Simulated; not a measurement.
# Ionising europium step by step, Eu to Eu²⁰⁺

How much does each further electron of europium cost? Each ion is computed in its NIST ground configuration. Each value is a difference of total energies (Δ-SCF).

The numbers are computed with a radial shooting solver on a logarithmic mesh, Libxc functionals (scalar-relativistic Kohn-Sham, exchange-only LDA, spin-polarised, spherical densities, point nucleus; open shells are filled with parallel spins first), except any that are marked as measured or tabulated.

### 1 The system

```
element             : europium (Z = 63)
charges             : 0 to 20
first configuration : [Xe] 4f7 6s2
last configuration  : [Kr] 4d7
```

Outer shells as boxes (Hund's rule):

Eu
```
[Xe] core
4f [↑ ][↑ ][↑ ][↑ ][↑ ][↑ ][↑ ]
6s [↑↓]
```

Eu²⁰⁺
```
[Kr] core
4d [↑↓][↑↓][↑ ][↑ ][↑ ]
```

### 2 Eu, [Xe] 4f7 6s2

Input:

```text
Z 63
configuration [Xe] 4f7 6s2
relativity scalar-relativistic
functional lda,
spin polarised
nucleus point
c 137.035999084
```

### 3 Eu⁺, [Xe] 4f7 6s1

Input:

```text
Z 63
configuration [Xe] 4f7 6s1
relativity scalar-relativistic
functional lda,
spin polarised
nucleus point
c 137.035999084
```

### 4 Eu²⁺, [Xe] 4f7

Input:

```text
Z 63
configuration [Xe] 4f7
relativity scalar-relativistic
functional lda,
spin polarised
nucleus point
c 137.035999084
```

### 5 Eu³⁺, [Xe] 4f6

Input:

```text
Z 63
configuration [Xe] 4f6
relativity scalar-relativistic
functional lda,
spin polarised
nucleus point
c 137.035999084
```

### 6 Eu⁴⁺, [Xe] 4f5

Input:

```text
Z 63
configuration [Xe] 4f5
relativity scalar-relativistic
functional lda,
spin polarised
nucleus point
c 137.035999084
```

### 7 Eu⁵⁺, [Kr] 4d10 4f5 5s2 5p5

Input:

```text
Z 63
configuration [Kr] 4d10 4f5 5s2 5p5
relativity scalar-relativistic
functional lda,
spin polarised
nucleus point
c 137.035999084
```

### 8 Eu⁶⁺, [Kr] 4d10 4f5 5s2 5p4

Input:

```text
Z 63
configuration [Kr] 4d10 4f5 5s2 5p4
relativity scalar-relativistic
functional lda,
spin polarised
nucleus point
c 137.035999084
```

### 9 Eu⁷⁺, [Kr] 4d10 4f5 5s2 5p3

Input:

```text
Z 63
configuration [Kr] 4d10 4f5 5s2 5p3
relativity scalar-relativistic
functional lda,
spin polarised
nucleus point
c 137.035999084
```

### 10 Eu⁸⁺, [Kr] 4d10 4f5 5s2 5p2

Input:

```text
Z 63
configuration [Kr] 4d10 4f5 5s2 5p2
relativity scalar-relativistic
functional lda,
spin polarised
nucleus point
c 137.035999084
```

### 11 Eu⁹⁺, [Kr] 4d10 4f5 5s2 5p1

Input:

```text
Z 63
configuration [Kr] 4d10 4f5 5s2 5p1
relativity scalar-relativistic
functional lda,
spin polarised
nucleus point
c 137.035999084
```

### 12 Eu¹⁰⁺, [Kr] 4d10 4f5 5s2

Input:

```text
Z 63
configuration [Kr] 4d10 4f5 5s2 5p0 6s0
relativity scalar-relativistic
functional lda,
spin polarised
nucleus point
c 137.035999084
```

### 13 Eu¹¹⁺, [Kr] 4d10 4f4 5s2

Input:

```text
Z 63
configuration [Kr] 4d10 4f4 5s2
relativity scalar-relativistic
functional lda,
spin polarised
nucleus point
c 137.035999084
```

### 14 Eu¹²⁺, [Kr] 4d10 4f3 5s2

Input:

```text
Z 63
configuration [Kr] 4d10 4f3 5s2
relativity scalar-relativistic
functional lda,
spin polarised
nucleus point
c 137.035999084
```

### 15 Eu¹³⁺, [Kr] 4d10 4f2 5s2

Input:

```text
Z 63
configuration [Kr] 4d10 4f2 5s2
relativity scalar-relativistic
functional lda,
spin polarised
nucleus point
c 137.035999084
```

### 16 Eu¹⁴⁺, [Kr] 4d10 4f2 5s1

Input:

```text
Z 63
configuration [Kr] 4d10 4f2 5s1
relativity scalar-relativistic
functional lda,
spin polarised
nucleus point
c 137.035999084
```

### 17 Eu¹⁵⁺, [Kr] 4d10 4f2

Input:

```text
Z 63
configuration [Kr] 4d10 4f2 5s0 5p0
relativity scalar-relativistic
functional lda,
spin polarised
nucleus point
c 137.035999084
```

### 18 Eu¹⁶⁺, [Kr] 4d10 4f1

Input:

```text
Z 63
configuration [Kr] 4d10 4f1
relativity scalar-relativistic
functional lda,
spin polarised
nucleus point
c 137.035999084
```

### 19 Eu¹⁷⁺, [Kr] 4d10

Input:

```text
Z 63
configuration [Kr] 4d10
relativity scalar-relativistic
functional lda,
spin polarised
nucleus point
c 137.035999084
```

### 20 Eu¹⁸⁺, [Kr] 4d9

Input:

```text
Z 63
configuration [Kr] 4d9
relativity scalar-relativistic
functional lda,
spin polarised
nucleus point
c 137.035999084
```

### 21 Eu¹⁹⁺, [Kr] 4d8

Input:

```text
Z 63
configuration [Kr] 4d8
relativity scalar-relativistic
functional lda,
spin polarised
nucleus point
c 137.035999084
```

### 22 Eu²⁰⁺, [Kr] 4d7

Input:

```text
Z 63
configuration [Kr] 4d7 5s0 5p0
relativity scalar-relativistic
functional lda,
spin polarised
nucleus point
c 137.035999084
```

Q: Predict the outcome of this session. Wanted: for each run, species; configuration; Δ-SCF; −ε(HOMO); NIST; error.

The runs gave:

| species | configuration | Δ-SCF (eV) | −ε(HOMO) (eV) | NIST (eV) | error (%) |
| --- | --- | --- | --- | --- | --- |
| Eu | [Xe] 4f7 6s2 | 4.753 | 2.765 | 5.670 (exp.) | -16.2 |
| Eu⁺ | [Xe] 4f7 6s1 | 11.078 | 8.550 | 11.24 (semi-emp.) | -1.4 |
| Eu²⁺ | [Xe] 4f7 | 24.757 | 16.466 | 24.84 (semi-emp.) | -0.3 |
| Eu³⁺ | [Xe] 4f6 | 43.084 | 33.454 | 42.9 (semi-emp.) | +0.3 |
| Eu⁴⁺ | [Xe] 4f5 | 70.308 | 53.007 | 63.2 (semi-emp.) | +11.2 |
| Eu⁵⁺ | [Kr] 4d10 4f5 5s2 5p5 | 84.162 | 69.328 | 89 (theory) | -5.4 |
| Eu⁶⁺ | [Kr] 4d10 4f5 5s2 5p4 | 98.161 | 86.382 | 105 (theory) | -6.5 |
| Eu⁷⁺ | [Kr] 4d10 4f5 5s2 5p3 | 119.53 | 104.12 | 120 (theory) | -0.4 |
| Eu⁸⁺ | [Kr] 4d10 4f5 5s2 5p2 | 135.22 | 122.18 | 144 (theory) | -6.1 |
| Eu⁹⁺ | [Kr] 4d10 4f5 5s2 5p1 | 151.10 | 140.80 | 161 (theory) | -6.1 |
| Eu¹⁰⁺ | [Kr] 4d10 4f5 5s2 | 173.44 | 159.94 | 183 (theory) | -5.2 |
| Eu¹¹⁺ | [Kr] 4d10 4f4 5s2 | 201.41 | 187.15 | 213 (theory) | -5.4 |
| Eu¹²⁺ | [Kr] 4d10 4f3 5s2 | 230.83 | 215.86 | 243 (theory) | -5.0 |
| Eu¹³⁺ | [Kr] 4d10 4f2 5s2 | 259.04 | 245.98 | 263 (theory) | -1.5 |
| Eu¹⁴⁺ | [Kr] 4d10 4f2 5s1 | 281.75 | 269.74 | 281 (theory) | +0.3 |
| Eu¹⁵⁺ | [Kr] 4d10 4f2 | 309.52 | 293.19 | 311 (theory) | -0.5 |
| Eu¹⁶⁺ | [Kr] 4d10 4f1 | 342.95 | 326.02 | 344.4 (semi-emp.) | -0.4 |
| Eu¹⁷⁺ | [Kr] 4d10 | 518.93 | 501.37 | 518 (theory) | +0.2 |
| Eu¹⁸⁺ | [Kr] 4d9 | 554.84 | 537.02 | 553 (theory) | +0.3 |
| Eu¹⁹⁺ | [Kr] 4d8 | 591.30 | 573.22 | 590 (theory) | +0.2 |

**Reading.** Reference values: NIST Atomic Spectra Database (exp. measured, semi-emp. semi-empirical, theory a theoretical value adopted there). Per unit of the charge left behind, the cost jumps most at Eu²⁺ ([Xe] 4f7): from 11.078 to 24.757 eV. There the highest level belongs to another shell. Against the measured or semi-empirical entries the Δ-SCF values err by -1.1 % on average (signed), at worst -16.2 % (Eu). Minus the highest eigenvalue gives 58 to 97 % of the Δ-SCF value along the ladder. Open shells are spherical and high-spin; term and fine-structure splittings are not resolved. Spin-orbit splitting is averaged out at the scalar-relativistic level.

**Sources of the measured values.**

NIST Atomic Spectra Database reports: ionisation energy of Eu 5.67038 eV.

Run times: 21 timed runs behind this took 0.18 to 0.27 s of wall time each (median 0.23 s), on one thread (processor not recorded).
